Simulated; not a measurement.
# InSb: an internal coordinate against the cell, part 2 of 3

Aim: map the energy of InSb (Cmc2_1, No. 36; 4 atoms in the cell) over two coordinates, and find its wells, ridges and stiffness.

DFT PBEsol, scalar-relativistic, plane waves, PAW.

## Step 4: Reference cell

input.yaml reads:

```yaml
crystal:
  lattice:
    - [2.2984473103, -3.9822666502, 0.0]
    - [2.2984473103, 3.9822666502, 0.0]
    - [0.0, 0.0, 7.5673287767]
  atoms:
    - { symbol: In, position: [0.3331365289, 0.6668634711, 0.4879735251] }
    - { symbol: In, position: [0.6668634711, 0.3331365289, 0.9879735251] }
    - { symbol: Sb, position: [0.3335312859, 0.6664687141, 0.8620264749] }
    - { symbol: Sb, position: [0.6664687141, 0.3335312859, 0.3620264749] }
basis:
  ecutwfc: 420
kpoints:
  mp_grid: { grid: [10, 10, 6] }
hamiltonian:
  xc: pbesol
  pseudopotentials: { kind: paw, paw: { folder: soft_1 } }
scf:
  occupations: { method: gaussian, width: 0.15 }
output:
  forces: true
  stress: true
  eigenvalues: true
  write_density: true
  write_potential: true
  elf: true
  volumetric_format: npy
```

Command:

```bash
> dft run input.yaml --threads 4 --pin off --max-ram 8192MiB --backend cpu --events-out ev --progress --plain --runs-dir out
```

Standard output, cut to the lines that bear on the results:

```text
Warning: <dir> the record states the generating functional pbe (its physics header spells it `PBE`), which answers neither for hamiltonian.xc's functional nor for the pbesol family's — results may be inconsistent (PPs are generated against a specific XC)
[...]
Warning: RAYON_NUM_THREADS=4 ignored (pool sized by the plan → 4); use --threads N
[...]
Pseudopotentials: kind: paw
Pseudopotential: In, paw, valence charge 13, recommended cutoff 420 eV (normal), <dir>
Pseudopotential: Sb, paw, valence charge 15, recommended cutoff 420 eV (normal), <dir>
Functional definition: PBEsol
[...]
E sigma→0 (E₀):  -23867.538094 eV
Entropy (-TS):   -0.000735 eV (-0.184 meV/atom)
Fermi energy:    7.259828 eV
[...]
--- Forces (eV/Å), atoms counted from 1 ---
  atom   1  In     0.00000000    -0.00180707    -0.00235859
  atom   2  In     0.00000000     0.00180707    -0.00235859
  atom   3  Sb     0.00000000    -0.00095770     0.00236426
  atom   4  Sb     0.00000000     0.00095770     0.00236426
[...]
--- Stress (GPa, compression-positive) ---
       -0.005007       0.000000       0.000000
        0.000000      -0.020999       0.000000
        0.000000       0.000000      -0.019058
  P = ⅓ Tr σ = -0.0150 GPa (-0.150 kbar)
--- Band table (eV; the first three rows and the last of 124) ---
[...]
```

Run time: 18 s. Hardware: 4 threads of Arm Neoverse V2, shared host; peak memory 0.7 GiB.

Density in a lattice plane of the grid's cell (edges 4.60 and 7.57 Å, at 0.333 of the third edge), which holds In and Sb.

Ten even steps from '0' (0.02 e/Å³) to '9' (13.42 e/Å³):
```
00000000355200
00000000111000
00000000000000
00000000000000
00000000000000
00000000000000
00000000000000
00000000000000
00000000000000
00000000000000
00000000011000
00000000376200
00000001598300
00000000243100
00000000000000
00000000000000
00000000000000
00000000000000
00000000233100
00000001476300
```
Columns run along the first of these edges and rows up along the second, over one cell in 14 and 20 even steps from the bottom left corner. Atoms in the plane (fractional): In at (0.67, 0.99), Sb at (0.67, 0.36).

ELF in the same plane.

Values, 12 rows by 8 columns:
```
0.55 0.54 0.56 0.45 0.24 0.12 0.17 0.24
0.53 0.51 0.52 0.48 0.29 0.24 0.24 0.34
0.33 0.45 0.42 0.27 0.13 0.10 0.11 0.16
0.14 0.25 0.23 0.10 0.04 0.03 0.03 0.05
0.20 0.23 0.22 0.20 0.26 0.32 0.31 0.23
0.38 0.25 0.26 0.48 0.56 0.44 0.46 0.59
0.55 0.27 0.32 0.61 0.37 0.09 0.15 0.47
0.53 0.20 0.29 0.56 0.32 0.05 0.09 0.42
0.33 0.07 0.11 0.45 0.50 0.38 0.41 0.53
0.14 0.02 0.04 0.24 0.49 0.52 0.53 0.43
0.20 0.11 0.13 0.24 0.24 0.21 0.23 0.24
0.38 0.42 0.43 0.31 0.22 0.01 0.03 0.25
```
Columns run along the first of these edges and rows up along the second, over one cell in 8 and 12 even steps from the bottom left corner. Atoms in the plane (fractional): In at (0.67, 0.99), Sb at (0.67, 0.36).

Both are smooth fields of the valence electrons: close to the nuclei they are not physical.

Outside the cores ELF peaks at 0.66 on the Sb–In line, 1.3 Å from Sb.

## Step 5: Plan of the scan

Atoms count from 1 in the order of the input.

The energy is mapped over a free internal coordinate and the cell.

The axes are (1) shift of Sb3 along [0 1 0], its symmetry partners moved as symmetry demands (measured in the relaxed cell): 7 values from −0.15 Å; (2) volume per atom at fixed shape: 7 values from 29.78 to 39.48 Å³.

Nothing else is relaxed (all other coordinates fixed). Energies count from the relaxed crystal. Points are written as (first, second).

Below, 8 of the grid's runs; all are launched alike.

## Step 6: Grid point (0.05 Å, 33.02 Å³)

input.yaml reads:

```yaml
crystal:
  lattice:
    - [2.2621264208, -3.9193374429, 0.0]
    - [2.2621264208, 3.9193374429, 0.0]
    - [0.0, 0.0, 7.4477471307]
  atoms:
    - { symbol: In, position: [0.3331365289, 0.6668634711, 0.4879735251] }
    - { symbol: In, position: [0.6668634711, 0.3331365289, 0.9879735251] }
    - { symbol: Sb, position: [0.3272534542, 0.6727465458, 0.8620264749] }
    - { symbol: Sb, position: [0.6727465458, 0.3272534542, 0.3620264749] }
basis:
  ecutwfc: 420
kpoints:
  mp_grid: { grid: [10, 10, 6] }
hamiltonian:
  xc: pbesol
  pseudopotentials: { kind: paw, paw: { folder: soft_1 } }
scf:
  occupations: { method: gaussian, width: 0.15 }
output:
  forces: true
  stress: true
  eigenvalues: true
```

Command:

```bash
> dft run input.yaml --threads 4 --pin off --max-ram 8192MiB --backend cpu --events-out ev --progress --plain --runs-dir out
```

Standard output, cut to the lines that bear on the results:

```text
Warning: <dir> the record states the generating functional pbe (its physics header spells it `PBE`), which answers neither for hamiltonian.xc's functional nor for the pbesol family's — results may be inconsistent (PPs are generated against a specific XC)
[...]
Warning: RAYON_NUM_THREADS=4 ignored (pool sized by the plan → 4); use --threads N
[...]
[... 4 set-up lines as earlier in the session ...]
[...]
E sigma→0 (E₀):  -23867.476815 eV
Entropy (-TS):   -0.000606 eV (-0.152 meV/atom)
Fermi energy:    7.897626 eV
[...]
--- Forces (eV/Å), atoms counted from 1 ---
  atom   1  In     0.00000000    -0.33067393     0.02339147
  atom   2  In     0.00000000     0.33067393     0.02339147
  atom   3  Sb     0.00000000    -0.35702526    -0.02339491
  atom   4  Sb     0.00000000     0.35702526    -0.02339491
[...]
--- Stress (GPa, compression-positive) ---
        3.289924       0.000000       0.000000
        0.000000       1.362893       0.000000
        0.000000       0.000000       2.283478
  P = ⅓ Tr σ = 2.3121 GPa (23.121 kbar)
--- Band table (eV; the first three rows and the last of 124) ---
[...]
```

Run time: 12 s. Hardware: 4 threads of Arm Neoverse V2, shared host; peak memory 0.66 GiB.

That is 15 meV/atom from the zero.

## Step 7: The run at (−0.05 Å, 36.25 Å³)

input.yaml reads:

```yaml
crystal:
  lattice:
    - [2.3336554558, -4.0432679284, 0.0]
    - [2.3336554558, 4.0432679284, 0.0]
    - [0.0, 0.0, 7.6832468627]
  atoms:
    - { symbol: In, position: [0.3331365289, 0.6668634711, 0.4879735251] }
    - { symbol: In, position: [0.6668634711, 0.3331365289, 0.9879735251] }
    - { symbol: Sb, position: [0.3398091176, 0.6601908824, 0.8620264749] }
    - { symbol: Sb, position: [0.6601908824, 0.3398091176, 0.3620264749] }
basis:
  ecutwfc: 420
kpoints:
  mp_grid: { grid: [10, 10, 6] }
hamiltonian:
  xc: pbesol
  pseudopotentials: { kind: paw, paw: { folder: soft_1 } }
scf:
  occupations: { method: gaussian, width: 0.15 }
output:
  forces: true
  stress: true
  eigenvalues: true
```

Command:

```bash
> dft run input.yaml --threads 4 --pin off --max-ram 8192MiB --backend cpu --events-out ev --progress --plain --runs-dir out
```

Standard output, cut to the lines that bear on the results:

```text
Warning: <dir> the record states the generating functional pbe (its physics header spells it `PBE`), which answers neither for hamiltonian.xc's functional nor for the pbesol family's — results may be inconsistent (PPs are generated against a specific XC)
[...]
Warning: RAYON_NUM_THREADS=4 ignored (pool sized by the plan → 4); use --threads N
[...]
[... 4 set-up lines as earlier in the session ...]
[...]
E sigma→0 (E₀):  -23867.484949 eV
Entropy (-TS):   -0.000866 eV (-0.217 meV/atom)
Fermi energy:    6.707346 eV
[...]
--- Forces (eV/Å), atoms counted from 1 ---
  atom   1  In    -0.00000000     0.27613671    -0.00087209
  atom   2  In    -0.00000000    -0.27613671    -0.00087209
  atom   3  Sb     0.00000000     0.31831603     0.00087006
  atom   4  Sb     0.00000000    -0.31831603     0.00087006
[...]
--- Stress (GPa, compression-positive) ---
       -2.329987       0.000000       0.000000
        0.000000      -1.061775       0.000000
        0.000000       0.000000      -1.758606
  P = ⅓ Tr σ = -1.7168 GPa (-17.168 kbar)
--- Band table (eV; the first three rows and the last of 124) ---
[...]
```

Run time: 13 s. Hardware: 4 threads of Arm Neoverse V2, shared host; peak memory 0.7 GiB.

On the map this point reads 13 meV/atom.

## Step 8: Point (0.15 Å, 29.78 Å³)

input.yaml reads:

```yaml
crystal:
  lattice:
    - [2.1857629558, -3.7870308729, 0.0]
    - [2.1857629558, 3.7870308729, 0.0]
    - [0.0, 0.0, 7.1963306881]
  atoms:
    - { symbol: In, position: [0.3331365289, 0.6668634711, 0.4879735251] }
    - { symbol: In, position: [0.6668634711, 0.3331365289, 0.9879735251] }
    - { symbol: Sb, position: [0.3146977907, 0.6853022093, 0.8620264749] }
    - { symbol: Sb, position: [0.6853022093, 0.3146977907, 0.3620264749] }
basis:
  ecutwfc: 420
kpoints:
  mp_grid: { grid: [10, 10, 6] }
hamiltonian:
  xc: pbesol
  pseudopotentials: { kind: paw, paw: { folder: soft_1 } }
scf:
  occupations: { method: gaussian, width: 0.15 }
output:
  forces: true
  stress: true
  eigenvalues: true
  write_density: true
  write_potential: true
  elf: true
  volumetric_format: npy
```

Command:

```bash
> dft run input.yaml --threads 4 --pin off --max-ram 8192MiB --backend cpu --events-out ev --progress --plain --runs-dir out
```

Standard output, cut to the lines that bear on the results:

```text
[...]
SCF converged after 8 iterations
Free energy (F): -23866.875899 eV
[...]
E sigma→0 (E₀):  -23866.875884 eV
Entropy (-TS):   -0.000030 eV (-0.008 meV/atom)
Fermi energy:    9.561561 eV
[...]
--- Forces (eV/Å), atoms counted from 1 ---
  atom   1  In     0.00000000    -1.18232049     0.19419988
  atom   2  In    -0.00000000     1.18232049     0.19419988
  atom   3  Sb     0.00000000    -1.20414531    -0.19420190
  atom   4  Sb    -0.00000000     1.20414531    -0.19420190
[...]
--- Stress (GPa, compression-positive) ---
       14.204519      -0.000000       0.000000
       -0.000000       5.491263      -0.000000
        0.000000      -0.000000       9.276053
  P = ⅓ Tr σ = 9.6573 GPa (96.573 kbar)
--- Band table (eV; the first three rows and the last of 124) ---
[...]
```

Wall time 16 s (4 threads of Arm Neoverse V2, shared host); peak memory 0.64 GiB.

Axes a, b and c in the maps are those of this run's conventional cell (a, b, c = 4.372, 7.574, 7.196 Å).

Density in a lattice plane of the grid's cell (edges 7.57 and 7.20 Å, at 0.000 of the third edge), which holds In and Sb.

Ten even steps from ' ' (0.01 e/Å³) to '@' (13.32 e/Å³):
```
            ..--==--..                          
                ..                              
                                                
                                                
                                                
            ::====::                            
            ==@@@@++..                          
            --####--          ..::..            
            ..::::..        ..==**==..          
                            ::++##++::          
                            ..--==--..          
                                ..              
                                                
                                                
                                                
                              ::====::          
                            ..++@@@@==          
              ..::..          --####--          
            ..==**==..        ..::::..          
            ::++##++::                          
```
Columns run along the first of these edges and rows up along the second, over one cell in 24 and 20 even steps from the bottom left corner. Atoms in the plane (fractional): In at (0.67, 0.51), In at (0.33, 0.01), Sb at (0.69, 0.14), Sb at (0.31, 0.64).

ELF in the same plane.

Values, 12 rows by 12 columns:
```
0.01 0.05 0.23 0.25 0.18 0.24 0.27 0.34 0.35 0.29 0.15 0.04
0.01 0.06 0.36 0.55 0.51 0.49 0.23 0.05 0.03 0.03 0.02 0.01
0.01 0.17 0.52 0.41 0.34 0.49 0.44 0.13 0.12 0.11 0.06 0.02
0.02 0.26 0.46 0.12 0.04 0.31 0.62 0.25 0.25 0.25 0.20 0.05
0.03 0.26 0.49 0.18 0.06 0.37 0.56 0.23 0.07 0.23 0.24 0.08
0.02 0.15 0.49 0.45 0.42 0.59 0.34 0.15 0.01 0.15 0.24 0.08
0.01 0.04 0.15 0.29 0.35 0.34 0.27 0.24 0.18 0.25 0.23 0.05
0.01 0.01 0.02 0.03 0.03 0.05 0.23 0.49 0.51 0.55 0.36 0.06
0.01 0.02 0.06 0.11 0.12 0.13 0.44 0.49 0.34 0.41 0.52 0.17
0.02 0.05 0.20 0.25 0.25 0.25 0.62 0.31 0.04 0.12 0.46 0.26
0.03 0.08 0.24 0.23 0.07 0.23 0.56 0.37 0.06 0.18 0.49 0.26
0.02 0.08 0.24 0.15 0.01 0.15 0.34 0.59 0.42 0.45 0.49 0.15
```
Columns run along the first of these edges and rows up along the second, over one cell in 12 and 12 even steps from the bottom left corner. Atoms in the plane (fractional): In at (0.67, 0.51), In at (0.33, 0.01), Sb at (0.69, 0.14), Sb at (0.31, 0.64).

Both are smooth fields of the valence electrons: close to the nuclei they are not physical.

The highest ELF values outside the cores: 0.66 on the Sb–In line, 1.3 Å from Sb; 0.62 between the atoms, 1.3 Å from Sb; 0.61 beside Sb, off the lines to its neighbours, 1.3 Å from Sb.

On the map this point reads 166 meV/atom.

## Step 9: The run at (0.00 Å, 29.78 Å³)

Changes to input.yaml since step 8:

```diff
@@ -8,4 +8,4 @@
     - { symbol: In, position: [0.6668634711, 0.3331365289, 0.9879735251] }
-    - { symbol: Sb, position: [0.3146977907, 0.6853022093, 0.8620264749] }
-    - { symbol: Sb, position: [0.6853022093, 0.3146977907, 0.3620264749] }
+    - { symbol: Sb, position: [0.3335312859, 0.6664687141, 0.8620264749] }
+    - { symbol: Sb, position: [0.6664687141, 0.3335312859, 0.3620264749] }
 basis:
@@ -23,5 +23 @@
   eigenvalues: true
-  write_density: true
-  write_potential: true
-  elf: true
-  volumetric_format: npy
```

Command:

```bash
> dft run input.yaml --threads 4 --pin off --max-ram 8192MiB --backend cpu --events-out ev --progress --plain --runs-dir out
```

Standard output, cut to the lines that bear on the results:

```text
[...]
SCF converged after 8 iterations
Free energy (F): -23867.058454 eV
[...]
E sigma→0 (E₀):  -23867.058422 eV
Entropy (-TS):   -0.000065 eV (-0.016 meV/atom)
Fermi energy:    9.513528 eV
[...]
--- Forces (eV/Å), atoms counted from 1 ---
  atom   1  In     0.00000000    -0.00273608     0.04069017
  atom   2  In    -0.00000000     0.00273608     0.04069017
  atom   3  Sb     0.00000000    -0.00340519    -0.04069847
  atom   4  Sb    -0.00000000     0.00340519    -0.04069847
[...]
--- Stress (GPa, compression-positive) ---
        9.190724      -0.000000       0.000000
       -0.000000       9.162823      -0.000000
        0.000000      -0.000000       9.225383
  P = ⅓ Tr σ = 9.1930 GPa (91.930 kbar)
--- Band table (eV; the first three rows and the last of 124) ---
[...]
```

It took 11 s on 4 threads of Arm Neoverse V2, shared host; peak memory 0.63 GiB.

Energy on the map's scale: 120 meV/atom.

[end of part 2 of 3]
